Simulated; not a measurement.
# LaGa3Pd (I-4m2): the equilibrium volume

Aim: the volume at which the pressure of LaGa3Pd (I-4m2) vanishes.

Program: an electronic-structure code. Level of theory: DFT PBEsol, scalar-relativistic, plane waves, PAW. These are calculated values, not measurements.

## Step 1: The system as given

It takes space group I-4m2 (No. 119, tetragonal). Conventional cell: a = 4.315 Å, b = 4.315 Å, c = 10.670 Å, α = 90.00°, β = 90.00°, γ = 90.00°. Ga (site symmetry 2mm) is surrounded by 3 Ga at 2.53 to 2.57 Å and 2 Pd at 2.57 Å. Ga (site symmetry -4m2) is surrounded by 4 Ga at 2.57 Å. Around La (site symmetry -4m2) lie 12 Ga at 3.30 to 3.43 Å and 4 Pd at 3.43 Å. Around Pd (site symmetry -4m2) lie 4 Ga at 2.57 Å.

As a file:

```
Ga La Pd
1.0
    -2.15773    2.15773    5.33477
     2.15773   -2.15773    5.33477
     2.15773    2.15773   -5.33477
Ga La Pd
3 1 1
Direct
  0.61847 0.61847 0.00000
  0.38153 0.38153 0.00000
  0.75000 0.25000 0.50000
  0.00000 0.00000 0.00000
  0.25000 0.75000 0.50000
```

## Step 2: The first run (PBEsol, 6×6×6 mesh)

input.yaml

```yaml
crystal:
  lattice:
    - [-2.15773353, 2.15773353, 5.33476913]
    - [2.15773353, -2.15773353, 5.33476913]
    - [2.15773353, 2.15773353, -5.33476913]
  atoms:
    - { symbol: Ga, position: [0.61847418, 0.61847418, 0.0] }
    - { symbol: Ga, position: [0.38152582, 0.38152582, 0.0] }
    - { symbol: Ga, position: [0.75, 0.25, 0.5] }
    - { symbol: La, position: [0.0, 0.0, 0.0] }
    - { symbol: Pd, position: [0.25, 0.75, 0.5] }
basis:
  ecutwfc: 420
kpoints:
  mp_grid: { grid: [6, 6, 6] }
hamiltonian:
  xc: pbesol
scf:
  occupations: { method: gaussian, width: 0.1 }
output:
  forces: true
  stress: true
  eigenvalues: true
```

The run is started by

```bash
> dft run input.yaml --threads 8 --pin off --max-ram 14336MiB --backend cpu --events-out ev --progress --plain --runs-dir out
```

What it wrote (excerpt; [...] marks lines left out):

```text
Warning: RAYON_NUM_THREADS=8 ignored (pool sized by the plan → 8); use --threads N
[...]
Pseudopotentials: kind: paw
Pseudopotential: Ga, paw, valence charge 13, recommended cutoff 420 eV (normal), Ga.paw
Pseudopotential: La, paw, valence charge 11, recommended cutoff 420 eV (normal), La.paw
Pseudopotential: Pd, paw, valence charge 18, recommended cutoff 420 eV (normal), Pd.paw
Functional definition: PBEsol
[...]
Crystal: 5 atoms, lattice volume = 99.351 Å³
Basis set: ecut = 420 eV, 1921 PW (Γ), FFT grids on a1+a3, a2+a3, a3, exchange–correlation on 60×60×90 points (8 copies of the dense FFT grid, shifted against one another)
Bands: 41, of which v1, the nominal top of the filled ones, is band 34 counted from 1 (33 counted from 0)
Symmetry: 8 space group operations
Space group: I-4m2 (ITA 119), of the structure as read, at distance tolerance 4.6e-5 Å
k-points: 30 of 216 (time reversal used)
[...]
SCF iter   1: F=—  HF=-24301.151921 eV  |F-HF|=—  |Δ(HF+E_count)|=         —  Δρ=6.39e-3  dr2=5.06e-2  ethr=1.77e-3  ⟨swp⟩=6.0  Hψ=4521  notcnv=0
[...]
SCF iter   8: F=-24301.143122 eV  HF=-24301.143122 eV  |F-HF|=3.73e-9  |Δ(HF+E_count)|=   3.55e-8  Δρ=2.95e-6  dr2=9.94e-9  ethr=1.47e-10  ⟨swp⟩=8.4  Hψ=5372  notcnv=0
[...]
SCF converged after 8 iterations
Free energy (F): -24301.143122 eV
[...]
E sigma→0 (E₀):  -24301.137273 eV
Entropy (-TS):   -0.011698 eV (-2.340 meV/atom)
Fermi energy:    12.457123 eV
[...]
--- Forces (eV/Å), atoms counted from 1 ---
  atom   1  Ga    -0.00000000     0.00000000     0.03010559
  atom   2  Ga     0.00000000     0.00000000    -0.03010559
  atom   3  Ga    -0.00000000     0.00000000     0.00000000
  atom   4  La     0.00000000     0.00000000    -0.00000000
  atom   5  Pd     0.00000000     0.00000000     0.00000000
[...]
--- Stress (GPa, compression-positive) ---
       -3.452628       0.000000       0.000000
        0.000000      -3.452628       0.000000
        0.000000       0.000000      -2.714660
  P = ⅓ Tr σ = -3.2066 GPa (-32.066 kbar)
--- Band table (eV; the first three rows and the last of 30) ---
[...]
```

Wall time 1.5 s (8 threads of Intel Xeon Platinum 8375C at 2.90GHz (Ice Lake), shared host); peak memory 0.6 GiB.

Result: volume 19.870 Å³/atom, pressure -3.21 GPa, metallic.

## Step 3: Relaxing cell and atoms

Changes to input.yaml since step 2:

```diff
@@ -14,3 +14,3 @@
 kpoints:
-  mp_grid: { grid: [6, 6, 6] }
+  mp_grid: { grid: [10, 10, 10] }
 hamiltonian:
@@ -18,3 +18,3 @@
 scf:
-  occupations: { method: gaussian, width: 0.1 }
+  occupations: { method: gaussian, width: 0.05 }
 output:
@@ -23 +23,10 @@
   eigenvalues: true
+  write_density: true
+  write_potential: true
+  elf: true
+  volumetric_format: npy
+relax:
+  adjacent_minimum: "off"
+  f_tol: 0.005
+  max_steps: 80
+  cell: { stress_tol: 0.05 }
```

The run is started by

```bash
> dft run input.yaml --threads 8 --pin off --max-ram 14336MiB --backend cpu --events-out ev --progress --plain --runs-dir out
```

What it wrote (excerpt; [...] marks lines left out):

```text
Warning: RAYON_NUM_THREADS=8 ignored (pool sized by the plan → 8); use --threads N
[...]
Pseudopotentials: kind: paw
Pseudopotential: Ga, paw, valence charge 13, recommended cutoff 420 eV (normal), Ga.paw
Pseudopotential: La, paw, valence charge 11, recommended cutoff 420 eV (normal), La.paw
Pseudopotential: Pd, paw, valence charge 18, recommended cutoff 420 eV (normal), Pd.paw
Functional definition: PBEsol
[...]
Crystal: 5 atoms, lattice volume = 99.351 Å³
Basis set: ecut = 420 eV, 1921 PW (Γ), exchange–correlation on 90×90×90 points (8 copies of the dense FFT grid, shifted against one another)
Bands: 41, of which v1, the nominal top of the filled ones, is band 34 counted from 1 (33 counted from 0)
Symmetry: 8 space group operations
Space group: I-4m2 (ITA 119), of the structure as read, at distance tolerance 4.6e-5 Å
k-points: 102 of 1000 (time reversal used)
[...]
        0.000000       0.004710       0.000000
        0.000000       0.000000       0.007769
  P = ⅓ Tr σ = 0.0057 GPa (0.057 kbar)
--- Band table (eV; the first three rows and the last of 102) ---
[...]
--- Relaxed structure (5 steps of the walk, 5 accepted, 1 SCFs on fresh bases) ---
  F+E_penalty+E_count = -24301.19129113 eV   max|allowed force component| = 1.401e-4 eV/Å   (the final SCF, on the basis selected at the relaxed cell)
  cell:  # Å, volume = 95.7990 Å³
    - [-2.1332966929268564, 2.1332966929268564, 5.262576402235407]
    - [2.1332966929268564, -2.1332966929268564, 5.262576402235407]
    - [2.1332966929268564, 2.1332966929268564, -5.262576402235407]
  atoms:
    - { symbol: Ga, position: [0.6180979057669745, 0.6180979057669745, -4.1733023327582874e-34] }
    - { symbol: Ga, position: [0.38190209423302524, 0.38190209423302524, -2.6032457787480948e-33] }
    - { symbol: Ga, position: [0.75, 0.24999999999999997, 0.5] }
    - { symbol: La, position: [-2.4387983346199762e-20, -2.4387983346199208e-20, 5.427946181243649e-34] }
    - { symbol: Pd, position: [0.24999999999999997, 0.75, 0.5] }
```

It took 30 s on 8 threads of Intel Xeon Platinum 8375C at 2.90GHz (Ice Lake), shared host; peak memory 0.89 GiB.

How the relaxation went:

```csv
step,energy from step 1 (meV/atom),largest force component (eV/Å),pressure (GPa),volume (Å³/atom)
1,0.0,0.035,-3.26,19.870
2,-7.1,0.025,0.89,18.984
3,-7.6,0.004,-0.07,19.171
4,-7.6,0.002,-0.02,19.163
5,-7.6,0.000,0.00,19.160
6,-7.5,0.000,0.01,19.160
```

Step 1 is the start. Step 6 repeats the geometry before it on a plane-wave basis chosen anew for the final cell, which shifts the energy by +0.2 meV/atom. The run keeps the 8 symmetry operations that it found, so it can't reach a distortion that breaks them.

This gives: volume 19.160 Å³/atom, pressure 0.01 GPa, a metal on this mesh.

## Step 4: The cell, before and after

How the cell compares, before and after:

| cell as typed | before | after | change |
| --- | --- | --- | --- |
| a (Å) | 6.146 | 6.066 | -1.3 % |
| b (Å) | 6.146 | 6.066 | -1.3 % |
| c (Å) | 6.146 | 6.066 | -1.3 % |
| α (°) | 138.89 | 138.82 | -0.07° |
| β (°) | 138.89 | 138.82 | -0.07° |
| γ (°) | 59.54 | 59.65 | +0.11° |
| volume (Å³/atom) | 19.870 | 19.160 | -3.6 % |
| shortest distance (Å) | 2.528 | 2.486 | -1.7 % |
| space group | I-4m2 | I-4m2 | same |

## Step 5: What came out

| quantity | value |
| --- | --- |
| volume | 19.160 Å³/atom |
| pressure | 0.01 GPa |
| conventional cell | a = 4.267 Å, b = 4.267 Å, c = 10.525 Å, α = 90.00°, β = 90.00°, γ = 90.00° |
| gap on the mesh | none (metal) |

What this shows: Over the 2 runs shown the cell moved from 19.87 to 19.16 Å³/atom, a change of -3.6 %, where the pressure is zero within 0.01 GPa.
